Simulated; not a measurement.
# AlN with one O guest: a line through a two-coordinate scan, part 3 of 3

One line of a two-coordinate grid on AlN with one O guest (13 atoms in the cell, cell charge −2): place of O13 along a1 is varied, at place of O13 along a2 = 0.7.

DFT LDA, scalar-relativistic, plane waves, PAW. Earlier steps stand in the parts before.

## Step 8: Variant: lower_state_search standard

File input.yaml:

```yaml
crystal:
  lattice:
    - [-4.6329859423, -2.6748556809, 0.0]
    - [-4.6329859423, 2.6748556809, 0.0]
    - [-3.0886572949, 0.0, -4.9430255845]
  atoms:
    - { symbol: Al, position: [0.3338353479, 0.0005020146, 0.9984939562] }
    - { symbol: Al, position: [0.0005020146, 0.6671686813, 0.9984939562] }
    - { symbol: Al, position: [0.6671686813, 0.3338353479, 0.9984939562] }
    - { symbol: Al, position: [0.5005020146, 0.8338353479, 0.4984939562] }
    - { symbol: Al, position: [0.1671686813, 0.5005020146, 0.4984939562] }
    - { symbol: Al, position: [0.8338353479, 0.1671686813, 0.4984939562] }
    - { symbol: "N", position: [0.4611646521, 0.1278313187, 0.6165060438] }
    - { symbol: "N", position: [0.1278313187, 0.7944979854, 0.6165060438] }
    - { symbol: "N", position: [0.7944979854, 0.4611646521, 0.6165060438] }
    - { symbol: "N", position: [0.6278313187, 0.9611646521, 0.1165060438] }
    - { symbol: "N", position: [0.2944979854, 0.6278313187, 0.1165060438] }
    - { symbol: "N", position: [0.9611646521, 0.2944979854, 0.1165060438] }
    - { symbol: O, position: [0.2671108688, 0.2671686813, 1.1984939562] }
total_charge: -2
basis:
  ecutwfc: 420
kpoints:
  mp_grid: { grid: [6, 6, 4] }
hamiltonian:
  xc: lda
  pseudopotentials: { kind: paw, paw: { folder: soft_1 } }
scf:
  occupations: { method: gaussian, width: 0.05 }
  lower_state_search: standard
output:
  forces: true
  eigenvalues: true
  stress: true
```

Run with:

```
> dft run input.yaml --threads 4 --pin off --max-ram 8192MiB --backend cpu --events-out ev --progress --plain --runs-dir out
```

Log, cut to the lines that bear on the results:

```text
Warning: <dir> the record states the generating functional pbe (its physics header spells it `PBE`), which answers neither for hamiltonian.xc's functional nor for the lda family's — results may be inconsistent (PPs are generated against a specific XC)
[...]
Warning: RAYON_NUM_THREADS=4 ignored (pool sized by the plan → 4); use --threads N
[...]
Pseudopotentials: kind: paw
Pseudopotential: Al, paw, valence charge 3, recommended cutoff 420 eV (normal), <dir>
Pseudopotential: N, paw, valence charge 5, recommended cutoff 420 eV (normal), <dir>
[...]
  atom   2  Al     0.05277178    -1.50768453    -1.62447549
  atom   3  Al     1.27954261     0.79955181    -1.62401594
  atom   4  Al     0.03198550     1.29213956     1.74741603
  atom   5  Al     1.10325445    -0.67370205     1.74719565
  atom   6  Al    -1.13530582    -0.61854178     1.74785255
  atom   7  N     -0.84668765    -0.17862430    -0.53190417
  atom   8  N      0.57824114    -0.64410553    -0.53206898
[...]
--- Stress (GPa, compression-positive) ---
       19.638260       0.015740       0.004591
        0.015740      19.619921       0.003209
        0.004591       0.003209     -15.251633
  P = ⅓ Tr σ = 8.0022 GPa (80.022 kbar)
--- Band table (eV; the first three rows and the last of 76) ---
[...]
```

It took 8.4 s on 4 threads of Intel Xeon Platinum 8259CL at 2.50GHz (Skylake/Cascade Lake), shared host; peak memory 0.62 GiB.

```tsv
run	ending	energy change	pressure (GPa)	gap (eV)	force (eV/Å)	cycles	time
step 7	converged	0	8.0	0.08	10.11	8	8.4 s
variant	converged	0.0 meV/atom	8.0	0.08	10.11	8	8.4 s
```

The changed input (search for lower states) leaves the energy the same to the digits printed.

## Step 9: The run at (6/10, 7/10) of the map's two axes

File input.yaml:

```yaml
crystal:
  lattice:
    - [-4.6329859423, -2.6748556809, 0.0]
    - [-4.6329859423, 2.6748556809, 0.0]
    - [-3.0886572949, 0.0, -4.9430255845]
  atoms:
    - { symbol: Al, position: [0.3338353479, 0.0005020146, 0.9984939562] }
    - { symbol: Al, position: [0.0005020146, 0.6671686813, 0.9984939562] }
    - { symbol: Al, position: [0.6671686813, 0.3338353479, 0.9984939562] }
    - { symbol: Al, position: [0.5005020146, 0.8338353479, 0.4984939562] }
    - { symbol: Al, position: [0.1671686813, 0.5005020146, 0.4984939562] }
    - { symbol: Al, position: [0.8338353479, 0.1671686813, 0.4984939562] }
    - { symbol: "N", position: [0.4611646521, 0.1278313187, 0.6165060438] }
    - { symbol: "N", position: [0.1278313187, 0.7944979854, 0.6165060438] }
    - { symbol: "N", position: [0.7944979854, 0.4611646521, 0.6165060438] }
    - { symbol: "N", position: [0.6278313187, 0.9611646521, 0.1165060438] }
    - { symbol: "N", position: [0.2944979854, 0.6278313187, 0.1165060438] }
    - { symbol: "N", position: [0.9611646521, 0.2944979854, 0.1165060438] }
    - { symbol: O, position: [0.3004442021, 0.2005020146, 1.1984939562] }
total_charge: -2
basis:
  ecutwfc: 420
kpoints:
  mp_grid: { grid: [6, 6, 4] }
hamiltonian:
  xc: lda
  pseudopotentials: { kind: paw, paw: { folder: soft_1 } }
scf:
  occupations: { method: gaussian, width: 0.05 }
output:
  forces: true
  stress: true
  eigenvalues: true
  write_density: true
  write_potential: true
  elf: true
  volumetric_format: npy
```

Run with:

```
> dft run input.yaml --threads 4 --pin off --max-ram 8192MiB --backend cpu --events-out ev --progress --plain --runs-dir out
```

Log, cut to the lines that bear on the results:

```text
[...]
SCF converged after 10 iterations
Free energy (F): -5862.757991 eV
[...]
E sigma→0 (E₀):  -5862.757148 eV
Entropy (-TS):   -0.001687 eV (-0.130 meV/atom)
Fermi energy:    12.852853 eV
[...]
--- Forces (eV/Å), atoms counted from 1 ---
  atom   1  Al     0.02379084     0.29601223    -0.79352060
  atom   2  Al     0.09453896    -1.19264024    -0.51424591
  atom   3  Al     0.56140055     0.41786301    -0.79208877
[...]
  atom   5  Al     0.42084080    -0.29722183     1.14383396
  atom   6  Al    -0.84069557    -0.49322027     1.34578999
  atom   7  N     -0.46485946    -0.14035181    -0.53922733
  atom   8  N      0.65089425    -0.80986367    -0.51602657
[...]
--- Stress (GPa, compression-positive) ---
        7.252063       8.331645       0.974542
        8.331645      31.185333      -4.263330
        0.974542      -4.263330      -7.907948
  P = ⅓ Tr σ = 10.1765 GPa (101.765 kbar)
--- Band table (eV; the first three rows and the last of 76) ---
[...]
```

Wall time 13 s (4 threads of Intel Xeon Platinum 8259CL at 2.50GHz (Skylake/Cascade Lake), shared host); peak memory 0.65 GiB.

## Step 10: Point (7/10, 7/10) of the map's two axes

input.yaml, as its differences from that of step 9:

```diff
@@ -18,3 +18,3 @@
     - { symbol: "N", position: [0.9611646521, 0.2944979854, 0.1165060438] }
-    - { symbol: O, position: [0.3004442021, 0.2005020146, 1.1984939562] }
+    - { symbol: O, position: [0.3337775354, 0.1338353479, 1.1984939562] }
 total_charge: -2
@@ -33,5 +33 @@
   eigenvalues: true
-  write_density: true
-  write_potential: true
-  elf: true
-  volumetric_format: npy
```

Run with:

```
> dft run input.yaml --threads 4 --pin off --max-ram 8192MiB --backend cpu --events-out ev --progress --plain --runs-dir out
```

Log, cut to the lines that bear on the results:

```text
Warning: <dir> the record states the generating functional pbe (its physics header spells it `PBE`), which answers neither for hamiltonian.xc's functional nor for the lda family's — results may be inconsistent (PPs are generated against a specific XC)
[...]
Warning: RAYON_NUM_THREADS=4 ignored (pool sized by the plan → 4); use --threads N
[...]
Pseudopotentials: kind: paw
Pseudopotential: Al, paw, valence charge 3, recommended cutoff 420 eV (normal), <dir>
Pseudopotential: N, paw, valence charge 5, recommended cutoff 420 eV (normal), <dir>
[...]
  atom   2  Al     0.25877364    -0.65430659     0.60665239
  atom   3  Al    -1.36128393     0.09976992     0.63702140
  atom   4  Al     0.25709070    -0.50039941    -1.06506724
  atom   5  Al    -0.57296106     0.14602124     0.44410006
  atom   6  Al     0.34163847     0.24091865     0.52700588
  atom   7  N      0.12041190     0.03863214    -0.35722987
  atom   8  N      0.47717800    -0.19697179    -1.27715084
[...]
--- Stress (GPa, compression-positive) ---
        7.448682      10.618077       1.900230
       10.618076      17.842777      -1.914511
        1.900231      -1.914509       9.120936
  P = ⅓ Tr σ = 11.4708 GPa (114.708 kbar)
--- Band table (eV; the first three rows and the last of 76) ---
[...]
```

It took 10 s on 4 threads of Intel Xeon Platinum 8259CL at 2.50GHz (Skylake/Cascade Lake), shared host; peak memory 0.62 GiB.

## Step 11: The run at (8/10, 7/10) of the map's two axes

input.yaml, as its differences from that of step 10:

```diff
@@ -18,3 +18,3 @@
     - { symbol: "N", position: [0.9611646521, 0.2944979854, 0.1165060438] }
-    - { symbol: O, position: [0.3337775354, 0.1338353479, 1.1984939562] }
+    - { symbol: O, position: [0.3671108688, 0.0671686813, 1.1984939562] }
 total_charge: -2
@@ -33 +33,5 @@
   eigenvalues: true
+  write_density: true
+  write_potential: true
+  elf: true
+  volumetric_format: npy
```

Run with:

```
> dft run input.yaml --threads 4 --pin off --max-ram 8192MiB --backend cpu --events-out ev --progress --plain --runs-dir out
```

Log, cut to the lines that bear on the results:

```text
[...]
SCF converged after 11 iterations
Free energy (F): -5858.490297 eV
[...]
E sigma→0 (E₀):  -5858.488117 eV
Entropy (-TS):   -0.004359 eV (-0.335 meV/atom)
Fermi energy:    13.180689 eV
[...]
--- Forces (eV/Å), atoms counted from 1 ---
  atom   1  Al    10.41826956     0.86164909     8.96454993
  atom   2  Al     0.63732994    -0.34710356     0.36773403
  atom   3  Al    -1.79067571    -0.02793972     0.95237150
[...]
  atom   5  Al    -0.53823174     0.05948920     0.26394594
  atom   6  Al     0.39039268     0.51016741     0.33126068
  atom   7  N      0.38502464     0.05910802     0.01502366
  atom   8  N      0.59735494     0.21675954    -1.90221871
[...]
--- Stress (GPa, compression-positive) ---
       17.191287      17.226565       5.326101
       17.226565      20.063626      -5.541384
        5.326100      -5.541384      23.189338
  P = ⅓ Tr σ = 20.1481 GPa (201.481 kbar)
--- Band table (eV; the first three rows and the last of 76) ---
[...]
```

Wall time 13 s (4 threads of Intel Xeon Platinum 8259CL at 2.50GHz (Skylake/Cascade Lake), shared host); peak memory 0.64 GiB.

## Step 12: Grid point (9/10, 7/10) of the map's two axes

input.yaml, as its differences from that of step 11:

```diff
@@ -18,3 +18,3 @@
     - { symbol: "N", position: [0.9611646521, 0.2944979854, 0.1165060438] }
-    - { symbol: O, position: [0.3671108688, 0.0671686813, 1.1984939562] }
+    - { symbol: O, position: [0.4004442021, 0.0005020146, 1.1984939562] }
 total_charge: -2
@@ -33,5 +33 @@
   eigenvalues: true
-  write_density: true
-  write_potential: true
-  elf: true
-  volumetric_format: npy
```

Run with:

```
> dft run input.yaml --threads 4 --pin off --max-ram 8192MiB --backend cpu --events-out ev --progress --plain --runs-dir out
```

Log, cut to the lines that bear on the results:

```text
[...]
SCF converged after 11 iterations
Free energy (F): -5853.586791 eV
[...]
E sigma→0 (E₀):  -5853.584511 eV
Entropy (-TS):   -0.004561 eV (-0.351 meV/atom)
Fermi energy:    13.051728 eV
[...]
--- Forces (eV/Å), atoms counted from 1 ---
  atom   1  Al    16.68895707     4.67196889    17.07797902
  atom   2  Al     0.38586684    -0.30289981     0.32954852
  atom   3  Al    -1.44111775    -0.21675526     0.87124307
[...]
  atom   5  Al    -0.26340398    -0.12096440     0.24352502
  atom   6  Al     0.09022403     0.44748193     0.19890306
  atom   7  N      0.40724679    -0.01868999     0.08862986
  atom   8  N      0.83846204     0.20834790    -2.08104506
[...]
--- Stress (GPa, compression-positive) ---
       38.628438      33.889786       4.257463
       33.889787      24.717389      -8.978590
        4.257463      -8.978591      41.449535
  P = ⅓ Tr σ = 34.9318 GPa (349.318 kbar)
--- Band table (eV; the first three rows and the last of 76) ---
[...]
```

Run time: 11 s. Hardware: 4 threads of Intel Xeon Platinum 8259CL at 2.50GHz (Skylake/Cascade Lake), shared host; peak memory 0.63 GiB.

## Step 13: What came out

This closing draws on all 3 parts.

```
place of O13 along a1  step  energy (eV)  slope (eV per unit fraction)  band gap on the k-mesh (eV)  largest force on an atom (eV/Å)
                  0.0     3         13.3                             0                        0.000                             61.4
                  0.1     4         10.3                           −51                        0.000                             46.2
                  0.2     5          5.4                           −40                        0.000                             22.1
                  0.3     6          2.8                           −15                        0.000                             10.1
                  0.4     –          1.1                           −19                        0.000                             13.3
                  0.5     7          0.0                             0                        0.079                             10.1
                  0.6     9          1.1                            19                        0.000                             13.3
                  0.7    10          2.9                            15                        0.000                              9.9
                  0.8    11          5.4                            40                        0.000                             21.9
                  0.9    12         10.3                            51                        0.000                             46.0
```

Energies count from the lowest point of the line. Rows without a step come from runs not printed here or follow by symmetry. Slopes come from the forces (and the stress, where the cell changes), not from differences of energies.

```tsv
run	outcome
step 8, run with lower_state_search standard (against step 7)	0.0 meV/atom
```

Along the line the energy is lowest at 0.5. The highest point computed, at 0.0, lies 13.3 eV above the lowest. The gap on the mesh reads zero on part of the line; semilocal functionals close small gaps early. This is one cut through a surface in two coordinates; the map's lowest point lies off it. The host is rigid and the atom is kept to this plane, so wells and barriers of the map are not those of diffusion. The cell is charged and small, and no correction for images or background is made. The gap on the mesh closes on part of the grid. The final runs have no spin polarisation, so no magnetic state was tried and one may lie lower. Where forces pass 15 eV/Å atoms stand far too close, the PAW spheres overlap strongly and those numbers are rough.

In a charged cell the pressure and stress hold a term of the neutralising background, so they aren't those of the solid.
